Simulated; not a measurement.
# Ga2O3: freezing in a mode

Aim: for Ga2O3, freeze in mode 11 at growing amplitude.

Computed with an electronic-structure code (DFT PBE, scalar-relativistic, plane waves, PAW, unless a step's input says otherwise).

2 further runs of the same task are left out: 2 set aside as unsound or not needed. Runs told in other sessions of the task aren't counted.

### 1 The system as given

The structure is trigonal, space group R-3c (No. 167). Conventional cell: a = 5.057 Å, b = 5.057 Å, c = 13.623 Å, α = 90.00°, β = 90.00°, γ = 120.00°. Ga (site symmetry 3) has 6 O at 1.95 to 2.11 Å in its first shell of neighbours. O (site symmetry 2) is surrounded by 4 Ga at 1.95 to 2.11 Å.

Structure file:

```
Ga O
1.0
     2.52872    1.45996    4.54104
    -2.52872    1.45996    4.54104
     0.00000   -2.91992    4.54104
Ga O
4 6
Direct
  0.35587 0.35587 0.35587
  0.14413 0.14413 0.14413
  0.64413 0.64413 0.64413
  0.85587 0.85587 0.85587
  0.55317 0.94683 0.25000
  0.25000 0.55317 0.94683
  0.94683 0.25000 0.55317
  0.44683 0.05317 0.75000
  0.75000 0.44683 0.05317
  0.05317 0.75000 0.44683
```

This cell was relaxed beforehand with the same method: volume 10.06 Å³/atom, gap on the mesh 2.40 eV.

### 2 Zero of energy

Reference values: F = -18539.8142 eV; pressure 0.03 GPa; largest force 0.005 eV/Å; gap on the mesh 2.40 eV. It was computed beforehand with the settings of the runs below.

### 3 The scan: freezing in a mode

Mode 11 of the phonon run on this cell, counted from the lowest, is frozen in: each atom moves by x times its row below, so x is the largest displacement.

```
atom      ux      uy      uz
 Ga1   0.450   0.742   0.000
 Ga2  -0.639   0.587   0.000
 Ga3  -0.450  -0.742   0.000
 Ga4   0.639  -0.587   0.000
  O5   0.144   0.166   0.835
  O6   0.528  -0.789  -0.314
  O7  -0.491  -0.644  -0.521
  O8  -0.144  -0.166  -0.835
  O9  -0.528   0.789   0.314
 O10   0.491   0.644   0.521
```

### 4 Point x = -0.300 Å

Contents of input.yaml:

```yaml
crystal:
  lattice:
    - [2.528724556, 1.4599598031, 4.5410352138]
    - [-2.528724556, 1.4599598031, 4.5410352138]
    - [0.0, -2.9199196063, 4.5410352138]
  atoms:
    - { symbol: Ga, position: [0.3037713933, 0.3571208318, 0.4067140366] }
    - { symbol: Ga, position: [0.1619499925, 0.0861062752, 0.1843374706] }
    - { symbol: Ga, position: [0.6962286067, 0.6428791682, 0.5932859634] }
    - { symbol: Ga, position: [0.8380500075, 0.9138937248, 0.8156625294] }
    - { symbol: O, position: [0.5205378554, 0.9312914637, 0.2430056091] }
    - { symbol: O, position: [0.2526332132, 0.6184293232, 0.8997057328] }
    - { symbol: O, position: [1.0094828039, 0.2543611777, 0.5205528209] }
    - { symbol: O, position: [0.4794621446, 0.0687085363, 0.7569943909] }
    - { symbol: O, position: [0.7473667868, 0.3815706768, 0.1002942672] }
    - { symbol: O, position: [-0.0094828039, 0.7456388223, 0.4794471791] }
basis:
  ecutwfc: 420
kpoints:
  mp_grid: { grid: [6, 6, 6] }
hamiltonian:
  xc: pbe
scf:
  occupations: { method: gaussian, width: 0.05 }
output:
  forces: true
  stress: true
  eigenvalues: true
```

Started as:

```sh
> dft run input.yaml --threads 2 --pin off --max-ram 5120MiB --backend cpu --events-out ev --progress --plain --runs-dir out
```

Standard output, cut to the lines that bear on the results:

```text
Warning: RAYON_NUM_THREADS=2 ignored (pool sized by the plan → 2); use --threads N
[...]
Pseudopotentials: kind: paw
Pseudopotential: Ga, paw, valence charge 13, recommended cutoff 420 eV (normal), Ga.paw
Pseudopotential: O, paw, valence charge 6, recommended cutoff 420 eV (normal), O.paw
Functional definition: PBE
[...]
Crystal: 10 atoms, lattice volume = 100.589 Å³
Basis set: ecut = 420 eV, 1929 PW (Γ), exchange–correlation on 80×80×80 points (8 copies of the dense FFT grid, shifted against one another)
Bands: 54, of which v1, the nominal top of the filled ones, is band 44 counted from 1 (43 counted from 0)
Symmetry: 2 space group operations
Space group: P-1 (ITA 2), of the structure as read, at distance tolerance 4.7e-5 Å
k-points: 112 of 216
[...]
SCF iter   1: F=—  HF=-18535.144841 eV  |F-HF|=—  |Δ(HF+E_count)|=         —  Δρ=2.80e-3  dr2=4.67e-3  ethr=1.77e-3  ⟨swp⟩=5.9  Hψ=22193  notcnv=0  defer=12
[...]
SCF iter   7: F=-18535.145727 eV  HF=-18535.145727 eV  |F-HF|=1.68e-8  |Δ(HF+E_count)|=   1.32e-7  Δρ=1.05e-5  dr2=9.46e-8  ethr=1.14e-10  ⟨swp⟩=9.2  Hψ=24898  notcnv=0
[...]
SCF converged after 7 iterations
Free energy (F): -18535.145727 eV
[...]
E sigma→0 (E₀):  -18535.145727 eV
Fermi energy:    10.199245 eV
[...]
--- Forces (eV/Å), atoms counted from 1 ---
  atom   1  Ga     5.35735245     5.96047186     5.56578473
  atom   2  Ga    -3.23849146     2.38558231    -2.54617163
  atom   3  Ga    -5.35735245    -5.96047186    -5.56578473
  atom   4  Ga     3.23849146    -2.38558231     2.54617163
  atom   5  O      3.09733314     0.16626432     2.62580676
  atom   6  O      0.05200599    -0.19969278     0.03209576
  atom   7  O     -2.64512626    -4.12760297    -5.16669115
  atom   8  O     -3.09733314    -0.16626432    -2.62580676
[...]
--- Stress (GPa, compression-positive) ---
       14.167153       5.083369       1.194487
        5.083366      15.559610      12.033373
        1.194485      12.033370      30.709924
  P = ⅓ Tr σ = 20.1456 GPa (201.456 kbar)
--- Band table (eV; the first three rows and the last of 112) ---
[...]
```

Wall time 19 s (2 threads of Arm Neoverse V1, shared host); peak memory 0.69 GiB.

### 5 Point x = 0.225 Å

Contents of input.yaml:

```yaml
crystal:
  lattice:
    - [2.528724556, 1.4599598031, 4.5410352138]
    - [-2.528724556, 1.4599598031, 4.5410352138]
    - [0.0, -2.9199196063, 4.5410352138]
  atoms:
    - { symbol: Ga, position: [0.3949417744, 0.3549296955, 0.3177347919] }
    - { symbol: Ga, position: [0.1307671863, 0.1876499742, 0.1139765777] }
    - { symbol: Ga, position: [0.6050582256, 0.6450703045, 0.6822652081] }
    - { symbol: Ga, position: [0.8692328137, 0.8123500258, 0.8860234223] }
    - { symbol: O, position: [0.5776499415, 0.9584780691, 0.2552457932] }
    - { symbol: O, position: [0.2480250901, 0.5042313407, 0.9821673673] }
    - { symbol: O, position: [0.899834564, 0.2467291167, 0.5776387174] }
    - { symbol: O, position: [0.4223500585, 0.0415219309, 0.7447542068] }
    - { symbol: O, position: [0.7519749099, 0.4957686593, 0.0178326327] }
    - { symbol: O, position: [0.100165436, 0.7532708833, 0.4223612826] }
basis:
  ecutwfc: 420
kpoints:
  mp_grid: { grid: [6, 6, 6] }
hamiltonian:
  xc: pbe
scf:
  occupations: { method: gaussian, width: 0.05 }
output:
  forces: true
  stress: true
  eigenvalues: true
```

Started as:

```sh
> dft run input.yaml --threads 2 --pin off --max-ram 5120MiB --backend cpu --events-out ev --progress --plain --runs-dir out
```

Standard output, cut to the lines that bear on the results:

```text
[...]
SCF converged after 7 iterations
Free energy (F): -18537.607960 eV
[...]
E sigma→0 (E₀):  -18537.607960 eV
Fermi energy:    10.110061 eV
[...]
--- Forces (eV/Å), atoms counted from 1 ---
  atom   1  Ga    -1.02754832    -3.20819268     1.18275486
  atom   2  Ga     3.87659336    -3.50643589    -2.32692979
  atom   3  Ga     1.02754832     3.20819268    -1.18275486
  atom   4  Ga    -3.87659336     3.50643589     2.32692979
  atom   5  O      0.98879114    -0.04757094    -0.84139751
  atom   6  O     -1.31958875     2.07056034     1.71638393
  atom   7  O      0.02149108     0.08063842     0.03898396
  atom   8  O     -0.98879114     0.04757094     0.84139751
[...]
--- Stress (GPa, compression-positive) ---
        5.438159      -2.912872       5.725159
       -2.912871       8.026879       6.443194
        5.725160       6.443192      13.401027
  P = ⅓ Tr σ = 8.9554 GPa (89.554 kbar)
--- Band table (eV; the first three rows and the last of 112) ---
[...]
```

It took 19 s on 2 threads of Arm Neoverse V1, shared host; peak memory 0.69 GiB.

### 6 At x = -0.150 Å

Contents of input.yaml:

```yaml
crystal:
  lattice:
    - [2.528724556, 1.4599598031, 4.5410352138]
    - [-2.528724556, 1.4599598031, 4.5410352138]
    - [0.0, -2.9199196063, 4.5410352138]
  atoms:
    - { symbol: Ga, position: [0.3298200736, 0.3564947929, 0.3812913952] }
    - { symbol: Ga, position: [0.1530406193, 0.1151187607, 0.1642343584] }
    - { symbol: Ga, position: [0.6701799264, 0.6435052071, 0.6187086048] }
    - { symbol: Ga, position: [0.8469593807, 0.8848812393, 0.8357656416] }
    - { symbol: O, position: [0.5368555943, 0.9390590653, 0.2465028045] }
    - { symbol: O, position: [0.2513166066, 0.5858013282, 0.9232661998] }
    - { symbol: O, position: [0.9781547353, 0.2521805889, 0.5368630771] }
    - { symbol: O, position: [0.4631444057, 0.0609409347, 0.7534971955] }
    - { symbol: O, position: [0.7486833934, 0.4141986718, 0.0767338002] }
    - { symbol: O, position: [0.0218452647, 0.7478194111, 0.4631369229] }
basis:
  ecutwfc: 420
kpoints:
  mp_grid: { grid: [6, 6, 6] }
hamiltonian:
  xc: pbe
scf:
  occupations: { method: gaussian, width: 0.05 }
output:
  forces: true
  stress: true
  eigenvalues: true
```

Started as:

```sh
> dft run input.yaml --threads 2 --pin off --max-ram 5120MiB --backend cpu --events-out ev --progress --plain --runs-dir out
```

Standard output, cut to the lines that bear on the results:

```text
[...]
SCF converged after 7 iterations
Free energy (F): -18538.872656 eV
[...]
E sigma→0 (E₀):  -18538.872656 eV
Fermi energy:    10.002222 eV
[...]
--- Forces (eV/Å), atoms counted from 1 ---
  atom   1  Ga     1.83243359     2.23543705     0.94743243
  atom   2  Ga    -1.49123682     1.38399055    -0.62513053
  atom   3  Ga    -1.83243359    -2.23543705    -0.94743243
  atom   4  Ga     1.49123682    -1.38399055     0.62513053
  atom   5  O      0.71768720     0.09969066     0.76605334
  atom   6  O      0.12885945    -0.21114717    -0.02537985
  atom   7  O     -0.70141301    -0.98776019    -0.99073822
  atom   8  O     -0.71768720    -0.09969066    -0.76605334
[...]
--- Stress (GPa, compression-positive) ---
        3.220924       1.420851      -2.867244
        1.420851       3.580936       1.856196
       -2.867246       1.856194       6.022274
  P = ⅓ Tr σ = 4.2747 GPa (42.747 kbar)
--- Band table (eV; the first three rows and the last of 112) ---
[...]
```

It took 18 s on 2 threads of Arm Neoverse V1, shared host; peak memory 0.69 GiB.

### 7 At x = 0.075 Å

Contents of input.yaml:

```yaml
crystal:
  lattice:
    - [2.528724556, 1.4599598031, 4.5410352138]
    - [-2.528724556, 1.4599598031, 4.5410352138]
    - [0.0, -2.9199196063, 4.5410352138]
  atoms:
    - { symbol: Ga, position: [0.3688930941, 0.3555557344, 0.3431574332] }
    - { symbol: Ga, position: [0.1396765595, 0.1586374888, 0.13407969] }
    - { symbol: Ga, position: [0.6311069059, 0.6444442656, 0.6568425668] }
    - { symbol: Ga, position: [0.8603234405, 0.8413625112, 0.86592031] }
    - { symbol: O, position: [0.5613322026, 0.9507104676, 0.2517485977] }
    - { symbol: O, position: [0.2493416967, 0.5368593357, 0.9586069003] }
    - { symbol: O, position: [0.9311626325, 0.2489097056, 0.5613284613] }
    - { symbol: O, position: [0.4386677974, 0.0492895324, 0.7482514023] }
    - { symbol: O, position: [0.7506583033, 0.4631406643, 0.0413930997] }
    - { symbol: O, position: [0.0688373675, 0.7510902944, 0.4386715387] }
basis:
  ecutwfc: 420
kpoints:
  mp_grid: { grid: [6, 6, 6] }
hamiltonian:
  xc: pbe
scf:
  occupations: { method: gaussian, width: 0.05 }
output:
  forces: true
  stress: true
  eigenvalues: true
```

Started as:

```sh
> dft run input.yaml --threads 2 --pin off --max-ram 5120MiB --backend cpu --events-out ev --progress --plain --runs-dir out
```

Standard output, cut to the lines that bear on the results:

```text
[...]
SCF converged after 6 iterations
Free energy (F): -18539.593880 eV
[...]
E sigma→0 (E₀):  -18539.593880 eV
Fermi energy:    9.884474 eV
[...]
--- Forces (eV/Å), atoms counted from 1 ---
  atom   1  Ga    -0.50288292    -1.02207260     0.15338159
  atom   2  Ga     0.99120148    -0.88984791    -0.19188555
  atom   3  Ga     0.50288292     1.02207260    -0.15338159
  atom   4  Ga    -0.99120148     0.88984791     0.19188555
  atom   5  O      0.08576416    -0.04537384    -0.24667344
  atom   6  O     -0.24070982     0.35845812     0.19115656
  atom   7  O      0.09167714     0.12027090     0.08465854
  atom   8  O     -0.08576416     0.04537384     0.24667344
[...]
--- Stress (GPa, compression-positive) ---
        0.615546      -0.638044       2.224816
       -0.638044       0.987343       0.836928
        2.224817       0.836928       1.346127
  P = ⅓ Tr σ = 0.9830 GPa (9.830 kbar)
--- Band table (eV; the first three rows and the last of 112) ---
[...]
```

It took 17 s on 2 threads of Arm Neoverse V1, shared host; peak memory 0.69 GiB.

### 8 At x = 0.300 Å

Contents of input.yaml:

```yaml
crystal:
  lattice:
    - [2.528724556, 1.4599598031, 4.5410352138]
    - [-2.528724556, 1.4599598031, 4.5410352138]
    - [0.0, -2.9199196063, 4.5410352138]
  atoms:
    - { symbol: Ga, position: [0.4079661145, 0.354616676, 0.3050234712] }
    - { symbol: Ga, position: [0.1263124997, 0.202156217, 0.1039250216] }
    - { symbol: Ga, position: [0.5920338855, 0.645383324, 0.6949765288] }
    - { symbol: Ga, position: [0.8736875003, 0.797843783, 0.8960749784] }
    - { symbol: O, position: [0.585808811, 0.9623618699, 0.2569943909] }
    - { symbol: O, position: [0.2473667868, 0.4879173432, 0.9939476008] }
    - { symbol: O, position: [0.8841705297, 0.2456388223, 0.5857938455] }
    - { symbol: O, position: [0.414191189, 0.0376381301, 0.7430056091] }
    - { symbol: O, position: [0.7526332132, 0.5120826568, 0.0060523992] }
    - { symbol: O, position: [0.1158294703, 0.7543611777, 0.4142061545] }
basis:
  ecutwfc: 420
kpoints:
  mp_grid: { grid: [6, 6, 6] }
hamiltonian:
  xc: pbe
scf:
  occupations: { method: gaussian, width: 0.05 }
output:
  forces: true
  stress: true
  eigenvalues: true
```

Started as:

```sh
> dft run input.yaml --threads 2 --pin off --max-ram 5120MiB --backend cpu --events-out ev --progress --plain --runs-dir out
```

Standard output, cut to the lines that bear on the results:

```text
[...]
SCF converged after 8 iterations
Free energy (F): -18535.559268 eV
[...]
E sigma→0 (E₀):  -18535.559268 eV
Fermi energy:    10.177379 eV
[...]
--- Forces (eV/Å), atoms counted from 1 ---
  atom   1  Ga    -1.17992761    -4.35342505     1.95366768
  atom   2  Ga     5.84413190    -5.48024652    -4.84828096
  atom   3  Ga     1.17992761     4.35342505    -1.95366768
  atom   4  Ga    -5.84413190     5.48024652     4.84828096
  atom   5  O      1.75854675     0.01587601    -1.27064947
  atom   6  O     -2.16946449     3.61209001     3.65390066
  atom   7  O     -0.07906869     0.04140081     0.00470756
  atom   8  O     -1.75854675    -0.01587601     1.27064947
[...]
--- Stress (GPa, compression-positive) ---
        9.565161      -4.661390       6.434117
       -4.661389      13.973281      12.128486
        6.434117      12.128486      25.995626
  P = ⅓ Tr σ = 16.5114 GPa (165.114 kbar)
--- Band table (eV; the first three rows and the last of 112) ---
[...]
```

Wall time 20 s (2 threads of Arm Neoverse V1, shared host); peak memory 0.69 GiB.

### 9 Point x = -0.225 Å

Contents of input.yaml:

```yaml
crystal:
  lattice:
    - [2.528724556, 1.4599598031, 4.5410352138]
    - [-2.528724556, 1.4599598031, 4.5410352138]
    - [0.0, -2.9199196063, 4.5410352138]
  atoms:
    - { symbol: Ga, position: [0.3167957334, 0.3568078123, 0.3940027159] }
    - { symbol: Ga, position: [0.1574953059, 0.100612518, 0.1742859145] }
    - { symbol: Ga, position: [0.6832042666, 0.6431921877, 0.6059972841] }
    - { symbol: Ga, position: [0.8425046941, 0.899387482, 0.8257140855] }
    - { symbol: O, position: [0.5286967249, 0.9351752645, 0.2447542068] }
    - { symbol: O, position: [0.2519749099, 0.6021153257, 0.9114859663] }
    - { symbol: O, position: [0.9938187696, 0.2532708833, 0.528707949] }
    - { symbol: O, position: [0.4713032751, 0.0648247355, 0.7552457932] }
    - { symbol: O, position: [0.7480250901, 0.3978846743, 0.0885140337] }
    - { symbol: O, position: [0.0061812304, 0.7467291167, 0.471292051] }
basis:
  ecutwfc: 420
kpoints:
  mp_grid: { grid: [6, 6, 6] }
hamiltonian:
  xc: pbe
scf:
  occupations: { method: gaussian, width: 0.05 }
output:
  forces: true
  stress: true
  eigenvalues: true
```

Started as:

```sh
> dft run input.yaml --threads 2 --pin off --max-ram 5120MiB --backend cpu --events-out ev --progress --plain --runs-dir out
```

Standard output, cut to the lines that bear on the results:

```text
Warning: RAYON_NUM_THREADS=2 ignored (pool sized by the plan → 2); use --threads N
[...]
[... 4 set-up lines as earlier in the session ...]
[...]
Crystal: 10 atoms, lattice volume = 100.589 Å³
Basis set: ecut = 420 eV, 1929 PW (Γ), exchange–correlation on 80×80×80 points (8 copies of the dense FFT grid, shifted against one another)
Bands: 54, of which v1, the nominal top of the filled ones, is band 44 counted from 1 (43 counted from 0)
[... 2 set-up lines as earlier in the session ...]
k-points: 112 of 216
[...]
SCF iter   1: F=—  HF=-18537.490502 eV  |F-HF|=—  |Δ(HF+E_count)|=         —  Δρ=2.16e-3  dr2=2.80e-3  ethr=1.77e-3  ⟨swp⟩=5.9  Hψ=22134  notcnv=0  defer=31
[...]
SCF iter   7: F=-18537.491467 eV  HF=-18537.491467 eV  |F-HF|=1.51e-8  |Δ(HF+E_count)|=   1.21e-7  Δρ=9.06e-6  dr2=7.22e-8  ethr=1.14e-10  ⟨swp⟩=8.4  Hψ=23798  notcnv=0
[...]
SCF converged after 7 iterations
Free energy (F): -18537.491467 eV
[...]
E sigma→0 (E₀):  -18537.491467 eV
Fermi energy:    10.118482 eV
[...]
--- Forces (eV/Å), atoms counted from 1 ---
  atom   1  Ga     3.33308278     3.78533512     2.56355921
  atom   2  Ga    -2.24438808     1.94184105    -1.39769609
  atom   3  Ga    -3.33308278    -3.78533512    -2.56355921
  atom   4  Ga     2.24438808    -1.94184105     1.39769609
  atom   5  O      1.65115463     0.13349331     1.49462881
  atom   6  O      0.10230047    -0.20432240     0.00761456
  atom   7  O     -1.47421716    -2.17981862    -2.43716414
  atom   8  O     -1.65115463    -0.13349331    -1.49462881
[...]
--- Stress (GPa, compression-positive) ---
        7.525425       2.826944      -2.115623
        2.826943       8.423930       5.471739
       -2.115625       5.471736      15.104780
  P = ⅓ Tr σ = 10.3514 GPa (103.514 kbar)
--- Band table (eV; the first three rows and the last of 112) ---
[...]
```

Run time: 18 s. Hardware: 2 threads of Arm Neoverse V1, shared host; peak memory 0.69 GiB.

### 10 x = 0.150 Å

Contents of input.yaml:

```yaml
crystal:
  lattice:
    - [2.528724556, 1.4599598031, 4.5410352138]
    - [-2.528724556, 1.4599598031, 4.5410352138]
    - [0.0, -2.9199196063, 4.5410352138]
  atoms:
    - { symbol: Ga, position: [0.3819174342, 0.3552427149, 0.3304461126] }
    - { symbol: Ga, position: [0.1352218729, 0.1731437315, 0.1240281338] }
    - { symbol: Ga, position: [0.6180825658, 0.6447572851, 0.6695538874] }
    - { symbol: Ga, position: [0.8647781271, 0.8268562685, 0.8759718662] }
    - { symbol: O, position: [0.5694910721, 0.9545942683, 0.2534971955] }
    - { symbol: O, position: [0.2486833934, 0.5205453382, 0.9703871338] }
    - { symbol: O, position: [0.9154985983, 0.2478194111, 0.5694835893] }
    - { symbol: O, position: [0.4305089279, 0.0454057317, 0.7465028045] }
    - { symbol: O, position: [0.7513166066, 0.4794546618, 0.0296128662] }
    - { symbol: O, position: [0.0845014017, 0.7521805889, 0.4305164107] }
basis:
  ecutwfc: 420
kpoints:
  mp_grid: { grid: [6, 6, 6] }
hamiltonian:
  xc: pbe
scf:
  occupations: { method: gaussian, width: 0.05 }
output:
  forces: true
  stress: true
  eigenvalues: true
```

Started as:

```sh
> dft run input.yaml --threads 2 --pin off --max-ram 5120MiB --backend cpu --events-out ev --progress --plain --runs-dir out
```

Standard output, cut to the lines that bear on the results:

```text
Warning: RAYON_NUM_THREADS=2 ignored (pool sized by the plan → 2); use --threads N
[...]
[... 4 set-up lines as earlier in the session ...]
[...]
Crystal: 10 atoms, lattice volume = 100.589 Å³
Basis set: ecut = 420 eV, 1929 PW (Γ), exchange–correlation on 80×80×80 points (8 copies of the dense FFT grid, shifted against one another)
Bands: 54, of which v1, the nominal top of the filled ones, is band 44 counted from 1 (43 counted from 0)
[... 2 set-up lines as earlier in the session ...]
k-points: 112 of 216
[...]
SCF iter   1: F=—  HF=-18538.894386 eV  |F-HF|=—  |Δ(HF+E_count)|=         —  Δρ=1.55e-3  dr2=9.86e-4  ethr=1.77e-3  ⟨swp⟩=6.0  Hψ=22123  notcnv=0  defer=39
[...]
SCF iter   7: F=-18538.895413 eV  HF=-18538.895413 eV  |F-HF|=6.09e-9  |Δ(HF+E_count)|=   2.34e-8  Δρ=6.27e-6  dr2=3.27e-8  ethr=1.14e-10  ⟨swp⟩=7.8  Hψ=25259  notcnv=0
[...]
SCF converged after 7 iterations
Free energy (F): -18538.895413 eV
[...]
E sigma→0 (E₀):  -18538.895413 eV
Fermi energy:    10.005499 eV
[...]
--- Forces (eV/Å), atoms counted from 1 ---
  atom   1  Ga    -0.82372107    -2.08801344     0.56942649
  atom   2  Ga     2.26462771    -2.01842559    -0.88987256
  atom   3  Ga     0.82372107     2.08801344    -0.56942649
  atom   4  Ga    -2.26462771     2.01842559     0.88987256
  atom   5  O      0.42533652    -0.06591097    -0.50954803
  atom   6  O     -0.67078735     1.01548553     0.68124685
  atom   7  O      0.08550285     0.12313808     0.07655619
  atom   8  O     -0.42533652     0.06591097     0.50954803
[...]
--- Stress (GPa, compression-positive) ---
        2.441112      -1.565214       4.259535
       -1.565213       3.659519       2.854032
        4.259535       2.854031       5.576087
  P = ⅓ Tr σ = 3.8922 GPa (38.922 kbar)
--- Band table (eV; the first three rows and the last of 112) ---
[...]
```

It took 19 s on 2 threads of Arm Neoverse V1, shared host; peak memory 0.69 GiB.

(Part 1 of 2 ends here.)
